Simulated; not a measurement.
# BaW2F: one candidate of a structure search, part 2 of 3

The task: take a trial cell of BaW2F to zero force and stress.

DFT PBE, scalar-relativistic, plane waves, PAW.

**3. Rough relaxation on the coarse mesh**

The input, input.yaml:

```yaml
crystal:
  lattice:
    - [3.58693245, 0.0, 0.0]
    - [0.0, 3.52842943, 0.0]
    - [-0.13717766, 0.0, 7.3450129]
  atoms:
    - { symbol: Ba, position: [0.0, 0.06914842, 0.5] }
    - { symbol: W, position: [0.5117821, 0.52114466, 0.75231068] }
    - { symbol: W, position: [0.4882179, 0.52114466, 0.24768932] }
    - { symbol: F, position: [0.0, 0.88856226, 0.0] }
basis:
  ecutwfc: 420
kpoints:
  mp_grid: { grid: [6, 6, 4] }
hamiltonian:
  xc: pbe
scf:
  occupations: { method: gaussian, width: 0.1 }
  lower_state_search: "off"
output:
  forces: true
  stress: true
  eigenvalues: true
  populations: true
magnetization:
  spin_polarized: true
relax:
  adjacent_minimum: "off"
  f_tol: 0.04
  max_steps: 70
  cell: { stress_tol: 0.4 }
```

Run with:

```
$ dft run input.yaml --threads 1 --pin off --max-ram 2560MiB --backend cpu --events-out ev --progress --plain --runs-dir out
```

Log:

```text
Warning: RAYON_NUM_THREADS=1 ignored (pool sized by the plan → 1); use --threads N
band count auto-derived: 31 (N_el = 45.0; filled up to band 23; 27 by the electrons, moments and atoms)
Engine: dft, x86_64-unknown-linux-gnu
Pseudopotentials: kind: paw
Pseudopotential: Ba, paw, valence charge 10, recommended cutoff 420 eV (normal), Ba.paw
Pseudopotential: W, paw, valence charge 14, recommended cutoff 420 eV (normal), W.paw
Pseudopotential: F, paw, valence charge 7, recommended cutoff 420 eV (normal), F.paw
Functional definition: PBE
  parameter kappa = 0.804
  parameter beta = 0.06672455060314922
  exchange = pbe_x(kappa = kappa, mu = beta*pi^2/3)
  correlation = pbe_c(beta = beta)
Crystal: 4 atoms, lattice volume = 92.960 Å³
Basis set: ecut = 420 eV, 1803 PW (Γ), exchange–correlation on 48×48×100 points (8 copies of the dense FFT grid, shifted against one another)
Bands: 31, of which v1, the nominal top of the filled ones, is band 23 counted from 1 (22 counted from 0)
Symmetry: 2 space group operations
Space group: P2 (ITA 3), of the structure as read, at distance tolerance 4.5e-5 Å
k-points: 56 of 144 (time reversal used)
Non-local potential: Ba, projectors of the file, l = 0: 3, l = 1: 2, l = 2: 2, l = 3: 2
Non-local potential: W, projectors of the file, l = 0: 3, l = 1: 2, l = 2: 2, l = 3: 1
Non-local potential: F, projectors of the file, l = 0: 2, l = 1: 2, l = 2: 1
PAW form: soft (Blöchl's): semilocal exchange-correlation on the pseudo side does not see the compensation charge
PAW one-centre angular grid: Ba, 194 points (default); XC on 64 Gauss nodes
PAW one-centre angular grid: W, 590 points (default); XC on 64 Gauss nodes
PAW one-centre angular grid: F, 110 points (default); XC on 64 Gauss nodes
Initial density: superposition of atomic densities (chi_scale 0.1, normalization cell, long waves 15 % of neutral atoms (reshape's long-wave potential 1.15 eV rms, cloud 2.72 Å wide))
Initial wavefunctions: pseudopotential atomic-orbital guess
Functional: x = pbe(κ = 0.804, μ = 0.2195149727645171), c = pbe(β = 0.06672455060314922)
SCF iter   1: F=—  HF=-27595.390222 eV  |F-HF|=—  |Δ(HF+E_count)|=         —  Δρ=2.51e-1 (↑2.51e-1 ↓2.51e-1)  dr2=7.66e2  dr2_m=0.00e0  M=0.000 μB ∫|m|=0.000 μB  β_m=0.30  ethr=3.10e-3  ⟨swp⟩=15.1  Hψ=15344  notcnv=0
preconditioner: auto → Kerker (q_TF=auto, 2.418 Å⁻¹)  [metal: Δε(μ)=0.009 eV  Ē_g=7.447 eV  σ=0.100 eV  W_gap=0.05  n_scr=16 (ndim 8)  ℏωp=19.3 eV  f_vac=0.000  D(μ)=6.84/eV (n_scr^D=72)]
spin=Collinear: Kerker preconditioning applied to the charge; magnetization (m = ρ↑ − ρ↓) channel mixes plain (no charge-response kernel on spin).
SCF iter   2: F=—  HF=-27532.191715 eV  |F-HF|=—  |Δ(HF+E_count)|=    6.32e1  Δρ=8.53e-2 (↑8.53e-2 ↓8.53e-2)  dr2=8.91e1  dr2_m=0.00e0  M=0.000 μB ∫|m|=0.000 μB  β_m=0.30  ethr=3.10e-3  ⟨swp⟩=8.2  Hψ=10288  notcnv=0  defer=112
SCF iter   3: F=—  HF=-27525.205847 eV  |F-HF|=—  |Δ(HF+E_count)|=    6.99e0  Δρ=4.01e-2 (↑4.01e-2 ↓4.01e-2)  dr2=5.98e1  dr2_m=0.00e0  M=0.000 μB ∫|m|=0.000 μB  β_m=0.34  ethr=3.10e-3  ⟨swp⟩=5.3  Hψ=4821  notcnv=0  defer=103
SCF iter   4: F=—  HF=-27518.972278 eV  |F-HF|=—  |Δ(HF+E_count)|=    6.23e0  Δρ=2.84e-2 (↑2.84e-2 ↓2.84e-2)  dr2=1.23e1  dr2_m=0.00e0  M=0.000 μB ∫|m|=0.000 μB  β_m=0.47  ethr=3.10e-3  ⟨swp⟩=7.1  Hψ=5398  notcnv=0  defer=91
SCF iter   5: F=—  HF=-27516.536127 eV  |F-HF|=—  |Δ(HF+E_count)|=    2.44e0  Δρ=2.88e-2 (↑2.88e-2 ↓2.88e-2)  dr2=3.36e0  dr2_m=0.00e0  M=0.000 μB ∫|m|=0.000 μB  β_m=0.50  ethr=3.10e-3  ⟨swp⟩=7.8  Hψ=6074  notcnv=0  defer=62
SCF iter   6: F=—  HF=-27510.418277 eV  |F-HF|=—  |Δ(HF+E_count)|=    6.12e0  Δρ=9.35e-2 (↑9.35e-2 ↓7.57e-2)  dr2=1.37e0  dr2_m=5.98e0  M=9.245 μB ∫|m|=9.245 μB  ethr=3.10e-3  ⟨swp⟩=2.9  Hψ=3003  notcnv=0  defer=65
Mixer restart at iter 6: flushing history
SCF iter   7: F=—  HF=-27515.892616 eV  |F-HF|=—  |Δ(HF+E_count)|=         —  Δρ=2.15e-2 (↑1.69e-2 ↓2.15e-2)  dr2=1.11e0  dr2_m=1.67e-1  M=7.473 μB ∫|m|=7.475 μB  β_m=0.50  ethr=3.05e-3  ⟨swp⟩=5.6  Hψ=9911  notcnv=0  defer=178
SCF iter   8: F=—  HF=-27515.866198 eV  |F-HF|=—  |Δ(HF+E_count)|=   2.64e-2  Δρ=1.69e-2 (↑1.33e-2 ↓1.69e-2)  dr2=2.67e-1  dr2_m=1.67e-1  M=6.693 μB ∫|m|=6.696 μB  β_m=0.75  ethr=2.47e-3  ⟨swp⟩=3.3  Hψ=5780  notcnv=0  defer=231
SCF iter   9: F=—  HF=-27516.067734 eV  |F-HF|=—  |Δ(HF+E_count)|=   2.02e-1  Δρ=1.05e-2 (↑1.05e-2 ↓9.32e-3)  dr2=1.89e-1  dr2_m=7.23e-2  M=5.910 μB ∫|m|=5.915 μB  β_m=0.87  ethr=5.94e-4  ⟨swp⟩=2.4  Hψ=5175  notcnv=0  defer=230
SCF iter  10: F=—  HF=-27516.233745 eV  |F-HF|=—  |Δ(HF+E_count)|=   1.66e-1  Δρ=1.43e-2 (↑1.28e-2 ↓1.43e-2)  dr2=3.71e-1  dr2_m=3.73e-2  M=5.233 μB ∫|m|=5.246 μB  β_m=0.64  ethr=4.20e-4  ⟨swp⟩=2.6  Hψ=5644  notcnv=0  defer=231
SCF iter  11: F=—  HF=-27516.218204 eV  |F-HF|=—  |Δ(HF+E_count)|=   1.55e-2  Δρ=4.87e-3 (↑4.87e-3 ↓4.55e-3)  dr2=2.68e-2  dr2_m=1.45e-2  M=4.740 μB ∫|m|=4.765 μB  β_m=0.82  ethr=4.20e-4  ⟨swp⟩=2.2  Hψ=6711  notcnv=0  defer=194
SCF iter  12: F=—  HF=-27516.248937 eV  |F-HF|=—  |Δ(HF+E_count)|=   3.07e-2  Δρ=1.79e-3 (↑1.79e-3 ↓1.68e-3)  dr2=1.91e-3  dr2_m=2.06e-3  M=4.204 μB ∫|m|=4.242 μB  β_m=0.91  ethr=5.95e-5  ⟨swp⟩=2.2  Hψ=5999  notcnv=0  defer=194
SCF iter  13: F=—  HF=-27516.253500 eV  |F-HF|=—  |Δ(HF+E_count)|=   4.56e-3  Δρ=1.31e-3 (↑1.31e-3 ↓8.96e-4)  dr2=5.84e-4  dr2_m=9.51e-4  M=4.091 μB ∫|m|=4.129 μB  β_m=0.96  ethr=4.25e-6  ⟨swp⟩=2.0  Hψ=5736  notcnv=0  defer=195
SCF iter  14: F=—  HF=-27516.256272 eV  |F-HF|=—  |Δ(HF+E_count)|=   2.77e-3  Δρ=5.69e-4 (↑5.69e-4 ↓3.52e-4)  dr2=2.02e-4  dr2_m=1.36e-4  M=3.984 μB ∫|m|=4.021 μB  β_m=0.98  ethr=1.30e-6  ⟨swp⟩=2.1  Hψ=5933  notcnv=0  defer=194
SCF iter  15: F=—  HF=-27516.256580 eV  |F-HF|=—  |Δ(HF+E_count)|=   3.08e-4  Δρ=1.60e-4 (↑1.60e-4 ↓1.54e-4)  dr2=4.80e-5  dr2_m=1.28e-5  M=3.937 μB ∫|m|=3.975 μB  β_m=0.99  ethr=4.49e-7  ⟨swp⟩=2.0  Hψ=5848  notcnv=0  defer=188
SCF iter  16: F=—  HF=-27516.256602 eV  |F-HF|=—  |Δ(HF+E_count)|=   2.27e-5  Δρ=8.94e-5 (↑8.94e-5 ↓4.80e-5)  dr2=5.40e-6  dr2_m=3.20e-6  M=3.925 μB ∫|m|=3.963 μB  β_m=0.99  ethr=1.07e-7  ⟨swp⟩=2.0  Hψ=5511  notcnv=0  defer=190
SCF iter  17: F=—  HF=-27516.256608 eV  |F-HF|=—  |Δ(HF+E_count)|=   5.65e-6  Δρ=3.23e-5 (↑3.23e-5 ↓2.05e-5)  dr2=1.21e-6  dr2_m=4.44e-7  M=3.918 μB ∫|m|=3.956 μB  β_m=1.00  ethr=1.20e-8  ⟨swp⟩=2.2  Hψ=5978  notcnv=0  defer=190
SCF iter  18: F=—  HF=-27516.256609 eV  |F-HF|=—  |Δ(HF+E_count)|=   1.46e-6  Δρ=1.49e-5 (↑1.49e-5 ↓5.73e-6)  dr2=1.19e-7  dr2_m=6.87e-8  M=3.918 μB ∫|m|=3.955 μB  β_m=1.00  ethr=2.70e-9  ⟨swp⟩=2.1  Hψ=5716  notcnv=0  defer=187
iter 19 did not close the SCF: its close was put off for a magnetic moment that had not settled (scf_convergence_deferred on its scf_iter line)
SCF iter  19: F=-27516.256609 eV  HF=-27516.256609 eV  |F-HF|=3.02e-8  |Δ(HF+E_count)|=   1.59e-7  Δρ=5.22e-6 (↑5.22e-6 ↓4.03e-6)  dr2=4.40e-8  dr2_m=5.14e-9  M=3.917 μB ∫|m|=3.955 μB  β_m=0.98  ethr=2.22e-10  ⟨swp⟩=12.2  Hψ=21322  notcnv=0
iter 20 did not close the SCF: its close was put off until two iterations running show no level that it waits for move by more than its bar (scf_convergence_deferred on its scf_iter line)
SCF iter  20: F=-27516.256609 eV  HF=-27516.256609 eV  |F-HF|=1.04e-8  |Δ(HF+E_count)|=   6.44e-9  Δρ=2.91e-6 (↑2.91e-6 ↓2.11e-6)  dr2=1.39e-8  dr2_m=1.16e-9  M=3.917 μB ∫|m|=3.955 μB  β_m=0.88  ethr=9.79e-11  ⟨swp⟩=2.7  Hψ=11021  notcnv=0
SCF iter  21: F=-27516.256609 eV  HF=-27516.256609 eV  |F-HF|=2.84e-10  |Δ(HF+E_count)|=  4.66e-10  Δρ=7.42e-7 (↑7.42e-7 ↓4.75e-7)  dr2=3.27e-10  dr2_m=2.59e-10  M=3.917 μB ∫|m|=3.955 μB  ethr=3.08e-11  ⟨swp⟩=2.3  Hψ=9869  notcnv=0
SCF 1 converged in 21 iterations: F = -27516.256609 eV  dr2 = 3.27e-10
relax step   1: F+E_penalty+E_count = -27516.25660947 eV  Δ(F+E_penalty+E_count) = +0.000e0 eV  max|allowed force component| = 1.344e0 eV/Å  Δτ_max = 0.0000 Å  P = -5.691 GPa  Ω = 92.960 Å³  (21 SCF iters, dr2 threshold 1.00e-7 eV, accepted)
[... from here on, the SCF cycles and remarks between the steps are left out, and one step in 2 is shown ...]
relax step   2: F+E_penalty+E_count = -27517.42356587 eV  Δ(F+E_penalty+E_count) = -1.167e0 eV  max|allowed force component| = 2.608e0 eV/Å  Δτ_max = 0.1949 Å  P = -6.706 GPa  Ω = 87.045 Å³  energy of the carried Pulay correction = +5.902e-3 eV  (14 SCF iters, dr2 threshold 4.00e-7 eV, accepted)
relax step   4: F+E_penalty+E_count = -27519.79799829 eV  Δ(F+E_penalty+E_count) = -1.087e0 eV  max|allowed force component| = 2.099e0 eV/Å  Δτ_max = 0.1949 Å  P = +1.388 GPa  Ω = 81.751 Å³  energy of the carried Pulay correction = +1.152e-2 eV  (10 SCF iters, dr2 threshold 4.00e-7 eV, accepted)
relax step   6: F+E_penalty+E_count = -27520.15655184 eV  Δ(F+E_penalty+E_count) = -3.586e-1 eV  max|allowed force component| = 1.328e0 eV/Å  Δτ_max = 0.0897 Å  P = +0.755 GPa  Ω = 84.444 Å³  energy of the carried Pulay correction = +8.621e-3 eV  (12 SCF iters, accepted)
relax step   8: F+E_penalty+E_count = -27520.71735558 eV  Δ(F+E_penalty+E_count) = -3.153e-1 eV  max|allowed force component| = 7.634e-1 eV/Å  Δτ_max = 0.1500 Å  P = +1.576 GPa  Ω = 86.253 Å³  energy of the carried Pulay correction = +6.721e-3 eV  (8 SCF iters, dr2 threshold 4.00e-7 eV, accepted)
relax step  10: F+E_penalty+E_count = -27521.42120991 eV  Δ(F+E_penalty+E_count) = -4.480e-1 eV  max|allowed force component| = 1.649e0 eV/Å  Δτ_max = 0.1941 Å  P = -0.441 GPa  Ω = 91.424 Å³  energy of the carried Pulay correction = +1.496e-3 eV  (10 SCF iters, dr2 threshold 4.00e-7 eV, accepted)
relax step  12: F+E_penalty+E_count = -27521.61331788 eV  Δ(F+E_penalty+E_count) = -1.921e-1 eV  max|allowed force component| = 5.750e-1 eV/Å  Δτ_max = 0.0757 Å  P = -0.855 GPa  Ω = 95.302 Å³  energy of the carried Pulay correction = -2.233e-3 eV  (12 SCF iters, accepted)
relax step  14: F+E_penalty+E_count = -27521.78005114 eV  Δ(F+E_penalty+E_count) = -8.311e-2 eV  max|allowed force component| = 2.869e-1 eV/Å  Δτ_max = 0.0106 Å  P = -0.879 GPa  Ω = 96.633 Å³  energy of the carried Pulay correction = -3.478e-3 eV  (7 SCF iters, dr2 threshold 4.00e-7 eV, accepted)
relax step  16: F+E_penalty+E_count = -27522.01862641 eV  Δ(F+E_penalty+E_count) = -1.126e-1 eV  max|allowed force component| = 2.119e-1 eV/Å  Δτ_max = 0.0312 Å  P = +0.094 GPa  Ω = 92.512 Å³  energy of the carried Pulay correction = +4.344e-4 eV  (8 SCF iters, dr2 threshold 4.00e-7 eV, accepted)
relax step  18: F+E_penalty+E_count = -27522.09533210 eV  Δ(F+E_penalty+E_count) = -1.110e-2 eV  max|allowed force component| = 1.853e-1 eV/Å  Δτ_max = 0.0182 Å  P = -0.420 GPa  Ω = 87.863 Å³  energy of the carried Pulay correction = +5.062e-3 eV  (8 SCF iters, dr2 threshold 4.00e-7 eV, accepted)
relax step  20: F+E_penalty+E_count = -27522.09825090 eV  Δ(F+E_penalty+E_count) = -2.919e-3 eV  max|allowed force component| = 2.831e-1 eV/Å  Δτ_max = 0.0350 Å  P = -0.911 GPa  Ω = 88.283 Å³  energy of the carried Pulay correction = +4.634e-3 eV  (12 SCF iters, accepted)
relax step  22: F+E_penalty+E_count = -27522.31622129 eV  Δ(F+E_penalty+E_count) = -2.121e-1 eV  max|allowed force component| = 3.801e-2 eV/Å  Δτ_max = 0.0000 Å  P = +2.710 GPa  Ω = 87.464 Å³  stress off target by 6.99e0 GPa  SCF on the basis re-selected at this cell (its energy is not comparable with the rows above)  (7 SCF iters)
relax step  24: F+E_penalty+E_count = -27522.47920899 eV  Δ(F+E_penalty+E_count) = -7.628e-2 eV  max|allowed force component| = 1.864e-1 eV/Å  Δτ_max = 0.0215 Å  P = +0.967 GPa  Ω = 88.015 Å³  energy of the carried Pulay correction = -3.914e-4 eV  (7 SCF iters, dr2 threshold 4.00e-7 eV, accepted)
relax step  26: F+E_penalty+E_count = -27522.53427809 eV  Δ(F+E_penalty+E_count) = -1.911e-2 eV  max|allowed force component| = 2.480e-1 eV/Å  Δτ_max = 0.0341 Å  P = +0.060 GPa  Ω = 87.089 Å³  energy of the carried Pulay correction = +5.467e-4 eV  (7 SCF iters, dr2 threshold 4.00e-7 eV, accepted)
relax step  28: F+E_penalty+E_count = -27522.55973297 eV  Δ(F+E_penalty+E_count) = -1.348e-2 eV  max|allowed force component| = 2.183e-1 eV/Å  Δτ_max = 0.0667 Å  P = -0.101 GPa  Ω = 85.008 Å³  energy of the carried Pulay correction = +2.767e-3 eV  (7 SCF iters, dr2 threshold 4.00e-7 eV, accepted)
relax step  30: F+E_penalty+E_count = -27522.87405848 eV  Δ(F+E_penalty+E_count) = -2.455e-1 eV  max|allowed force component| = 5.866e-1 eV/Å  Δτ_max = 0.1980 Å  P = -0.448 GPa  Ω = 84.454 Å³  energy of the carried Pulay correction = +3.895e-3 eV  (9 SCF iters, dr2 threshold 4.00e-7 eV, accepted)
relax step  32: F+E_penalty+E_count = -27523.51070456 eV  Δ(F+E_penalty+E_count) = -3.178e-1 eV  max|allowed force component| = 1.439e0 eV/Å  Δτ_max = 0.1997 Å  P = -0.252 GPa  Ω = 82.324 Å³  energy of the carried Pulay correction = +6.704e-3 eV  (11 SCF iters, dr2 threshold 4.00e-7 eV, accepted)
relax step  34: F+E_penalty+E_count = -27524.14942483 eV  Δ(F+E_penalty+E_count) = -2.649e-1 eV  max|allowed force component| = 1.635e-1 eV/Å  Δτ_max = 0.1951 Å  P = -3.024 GPa  Ω = 80.761 Å³  energy of the carried Pulay correction = +8.608e-3 eV  (8 SCF iters, dr2 threshold 4.00e-7 eV, accepted)
relax step  36: F+E_penalty+E_count = -27524.19735611 eV  Δ(F+E_penalty+E_count) = -4.793e-2 eV  max|allowed force component| = 8.226e-2 eV/Å  Δτ_max = 0.0419 Å  P = +0.041 GPa  Ω = 78.042 Å³  energy of the carried Pulay correction = +1.133e-2 eV  (10 SCF iters, accepted)
relax step  38: F+E_penalty+E_count = -27524.19002063 eV  Δ(F+E_penalty+E_count) = +2.356e-2 eV  max|allowed force component| = 2.779e-1 eV/Å  Δτ_max = 0.0299 Å  P = +1.304 GPa  Ω = 75.831 Å³  energy of the carried Pulay correction = +1.342e-2 eV  (8 SCF iters, dr2 threshold 4.00e-7 eV, rejected (line search))
relax step  40: F+E_penalty+E_count = -27524.22184198 eV  Δ(F+E_penalty+E_count) = -4.742e-6 eV  max|allowed force component| = 1.747e-1 eV/Å  Δτ_max = 0.0241 Å  P = -0.338 GPa  Ω = 77.064 Å³  energy of the carried Pulay correction = +1.218e-2 eV  (7 SCF iters, dr2 threshold 4.00e-7 eV, rejected (line search))
relax step  42: F+E_penalty+E_count = -27524.54769357 eV  Δ(F+E_penalty+E_count) = -3.233e-1 eV  max|allowed force component| = 1.871e-2 eV/Å  Δτ_max = 0.0000 Å  P = +4.036 GPa  Ω = 77.113 Å³  stress off target by 1.15e1 GPa  SCF on the basis re-selected at this cell (its energy is not comparable with the rows above)  (8 SCF iters)
relax step  44: F+E_penalty+E_count = -27524.61625742 eV  Δ(F+E_penalty+E_count) = -3.890e-2 eV  max|allowed force component| = 8.438e-3 eV/Å  Δτ_max = 0.0023 Å  P = +2.855 GPa  Ω = 78.042 Å³  energy of the carried Pulay correction = -9.380e-4 eV  (6 SCF iters, dr2 threshold 4.00e-7 eV, accepted)
relax step  46: F+E_penalty+E_count = -27524.71121914 eV  Δ(F+E_penalty+E_count) = -4.848e-2 eV  max|allowed force component| = 1.127e-2 eV/Å  Δτ_max = 0.0060 Å  P = +1.214 GPa  Ω = 79.497 Å³  energy of the carried Pulay correction = -2.326e-3 eV  (9 SCF iters, dr2 threshold 4.00e-7 eV, accepted)
relax step  48: F+E_penalty+E_count = -27524.74873827 eV  Δ(F+E_penalty+E_count) = -9.936e-3 eV  max|allowed force component| = 5.904e-3 eV/Å  Δτ_max = 0.0000 Å  P = +0.178 GPa  Ω = 80.769 Å³  stress off target by 8.12e-1 GPa  SCF on the basis re-selected at this cell (its energy is not comparable with the rows above)  (6 SCF iters)
relax step  50: F+E_penalty+E_count = -27524.75034745 eV  Δ(F+E_penalty+E_count) = -2.751e-4 eV  max|allowed force component| = 2.144e-2 eV/Å  Δτ_max = 0.0000 Å  P = +0.010 GPa  Ω = 81.059 Å³  stress off target by 9.76e-2 GPa  SCF on the basis re-selected at this cell (its energy is not comparable with the rows above)  (5 SCF iters)
[... 1 line left out ...]
SCF converged after 5 iterations
Magnetization: -0.0000 μB (22.5000 up, 22.5000 down)
Absolute magnetization: 0.0000 μB (∫|ρ↑−ρ↓|, with the PAW one-centre terms)
Spin contamination: 0.0000 ħ² per cell (⟨S²⟩ above its minimum at these occupations)
Per-site moments (μB) at R_I (Å): [(3.953537334027728e-11, 1.131852847756237), (-2.6535011560987815e-9, 0.9983297755981898), (-2.6535011544402786e-9, 0.9983297755981898), (1.418286538480969e-9, 1.037375119624172)]
Free energy (F): -27524.750347 eV
Harris-Foulkes:  -27524.750347 eV  (|F-HF|=7.31e-10)
Internal energy: -27524.731529 eV  (E = F + TS)
E sigma→0 (E₀):  -27524.740938 eV
Entropy (-TS):   -0.018818 eV (-4.705 meV/atom)
Fermi energy:    14.011826 eV
--- Per-component energies (eV) ---
  E_band       = -372.775055
  E_kinetic    = 1270.815922
  E_local      = -2778.289952  (includes V_loc(G=0)·N_el)
  E_nonlocal   = 138.413661
  E_hartree    = 1029.961124
  E_xc         = -778.362240
  E_vxc        = -711.282448  (∫ρ·V_xc dr)
  E_paw        = -22552.196199  (= ΣΔE_a)
  E_vpaw       = -352.356720  (= ΣTr[D̂ρ^β])
  E_aug_tail   = 0.001903  (compensation charges beyond the density's cutoff)
  E_ewald      = -3855.075749
  E_smearing   = -0.018818  (= −TS)
  E_closure    = -0.000000  (closes the sum)
  Σ components = -27524.750347   (vs F -27524.750347, Δ=0.00e0)
--- Forces (eV/Å), atoms counted from 1 ---
  atom   1  Ba     0.00000000     0.00003521     0.00000000
  atom   2  W     -0.02143699    -0.00007442    -0.00360472
  atom   3  W      0.02143699    -0.00007442     0.00360472
  atom   4  F      0.00000000     0.00011355     0.00000000
  max |Σ_I F_I| component: 8.06e-8 eV/Å
--- Stress (GPa, compression-positive) ---
        0.092204      -0.000000       0.027977
       -0.000000      -0.013743      -0.000000
        0.027977      -0.000000      -0.048083
  P = ⅓ Tr σ = 0.0101 GPa (0.101 kbar)
--- Band table (eV; the first three rows and the last of 112) ---
[... 4 lines left out ...]
--- Relaxed structure (46 steps of the walk, 40 accepted, 4 SCFs on fresh bases) ---
  F+E_penalty+E_count = -27524.75034745 eV   max|allowed force component| = 2.144e-2 eV/Å   (the final SCF, on the basis selected at the relaxed cell)
  cell:  # Å, volume = 81.0586 Å³
    - [6.240967904579339, 2.3991470917436193e-16, -0.5203399069283065]
    - [2.360016901184492e-16, 3.0433956533128685, -5.682711424026596e-17]
    - [-1.304185335873417, -1.274703251670308e-16, 4.376387621589946]
  atoms:
    - { symbol: Ba, position: [-2.7755575615628914e-17, -0.12500433829870175, 0.5] }
    - { symbol: W, position: [0.5688164583814922, 0.3750082568475334, 0.7843632989080662] }
    - { symbol: W, position: [0.4311835416185079, 0.3750082568475332, 0.21563670109193342] }
    - { symbol: F, position: [5.2220187244071377e-17, 1.3749878246036358, 3.0814879110195774e-33] }
--- Löwdin populations: 4 sites ---
  site symbol       q [e]    m [muB]
     0     Ba      8.4011     0.0000
     1      W     14.1286    -0.0000
     2      W     14.1286    -0.0000
     3      F      7.6575     0.0000
  spilling = 0.015203 (of n_electrons = 45.000000)
```

Run time: 59 min. Hardware: 1 thread of Intel Xeon at 2.50GHz (Skylake/Cascade Lake), shared host; peak memory 0.56 GiB.

Step by step:

| step | energy from step 1 (eV/cell) | largest force component (eV/Å) | pressure (GPa) | volume (Å³) |
| --- | --- | --- | --- | --- |
| 1 | 0.0000 | 1.3444 | -5.69 | 92.96 |
| 2 | -1.1670 | 2.6077 | -6.71 | 87.04 |
| 3 | -2.4540 | 3.1023 | -4.67 | 83.44 |
| 4 | -3.5414 | 2.0994 | 1.39 | 81.75 |
| 5 | -3.5345 | 4.9341 | 11.43 | 84.18 |
| 6 | -3.8999 | 1.3283 | 0.76 | 84.44 |
| 7 | -4.1455 | 0.8241 | 1.91 | 85.76 |
| 8 | -4.4607 | 0.7634 | 1.58 | 86.25 |
| 9 | -4.7166 | 1.2038 | 0.12 | 87.94 |
| 10 | -5.1646 | 1.6486 | -0.44 | 91.42 |
| 11 | -4.9618 | 2.8426 | 2.07 | 98.35 |
| 12 | -5.3567 | 0.5750 | -0.85 | 95.30 |
| 13 | -5.4403 | 0.3718 | 0.86 | 95.55 |
| 14 | -5.5234 | 0.2869 | -0.88 | 96.63 |
| 15 | -5.6494 | 0.1295 | -0.32 | 95.16 |
| 16 | -5.7620 | 0.2119 | 0.09 | 92.51 |
| 17 | -5.8276 | 0.4687 | 0.61 | 89.39 |
| 18 | -5.8387 | 0.1853 | -0.42 | 87.86 |
| 19 | -5.7030 | 0.9931 | 4.01 | 81.89 |
| 20 | -5.8416 | 0.2831 | -0.91 | 88.28 |
| 21 | -5.8475 | 0.0237 | 0.18 | 87.46 |
| 22 | -6.0596 | 0.0380 | 2.71 | 87.46 |
| 23 | -6.1463 | 0.0441 | 1.45 | 88.33 |
| 24 | -6.2226 | 0.1864 | 0.97 | 88.02 |
| 25 | -6.2586 | 0.3166 | 0.64 | 87.42 |
| 26 | -6.2777 | 0.2480 | 0.06 | 87.09 |
| 27 | -6.2896 | 0.0991 | -0.07 | 86.16 |
| 28 | -6.3031 | 0.2183 | -0.10 | 85.01 |
| 29 | -6.3719 | 0.5589 | 2.20 | 81.48 |
| 30 | -6.6174 | 0.5866 | -0.45 | 84.45 |
| 31 | -6.9363 | 0.8811 | -0.39 | 83.37 |
| 32 | -7.2541 | 1.4395 | -0.25 | 82.32 |
| 33 | -7.6279 | 1.4001 | 1.65 | 79.71 |
| 34 | -7.8928 | 0.1635 | -3.02 | 80.76 |
| 35 | -7.2895 | 1.2696 | 9.75 | 73.27 |
| 36 | -7.9407 | 0.0823 | 0.04 | 78.04 |
| 37 | -7.9570 | 0.1035 | 0.38 | 77.27 |
| 38 | -7.9334 | 0.2779 | 1.30 | 75.83 |
| 39 | -7.9652 | 0.1107 | 0.06 | 77.26 |
| 40 | -7.9652 | 0.1747 | -0.34 | 77.06 |
| 41 | -7.9678 | 0.0129 | -0.01 | 77.11 |
| 42 | -8.2911 | 0.0187 | 4.04 | 77.11 |
| 43 | -8.3208 | 0.0334 | 3.27 | 77.64 |
| 44 | -8.3596 | 0.0084 | 2.85 | 78.04 |
| 45 | -8.4061 | 0.0179 | 2.05 | 78.71 |
| 46 | -8.4546 | 0.0113 | 1.21 | 79.50 |
| 47 | -8.4822 | 0.0068 | -0.02 | 80.77 |
| 48 | -8.4921 | 0.0059 | 0.18 | 80.77 |
| 49 | -8.4935 | 0.0214 | 0.01 | 81.06 |
| 50 | -8.4937 | 0.0214 | 0.01 | 81.06 |

Step 1 is the start. Steps 22, 42, 48, 50 each repeat the geometry before them on a plane-wave basis chosen anew, so the energy can jump there without any move. Steps 5, 11, 19, 35, 38, 40 were tried and not accepted.

|  | before | after | change |
| --- | --- | --- | --- |
| a (Å) | 3.587 | 6.263 | +74.6 % |
| b (Å) | 3.528 | 3.043 | -13.7 % |
| c (Å) | 7.346 | 4.567 | -37.8 % |
| β (°) | 91.07 | 111.36 | +22.3 % |
| volume (Å³/atom) | 23.24 | 20.26 | -12.8 % |
| shortest distance (Å) | 2.818 | 2.420 | -14.1 % |
| space group (0.01 Å) | P2 | Cmmm | changed |

By site:

| atom | Löwdin electrons |
| --- | --- |
| Ba1 | 8.40 |
| W2 | 14.13 |
| W3 | 14.13 |
| F4 | 7.66 |

The Löwdin counts miss 0.68 of the 45 electrons, which the atomic orbitals do not span, so they are no charges.

(Part 2 of 3 ends here.)
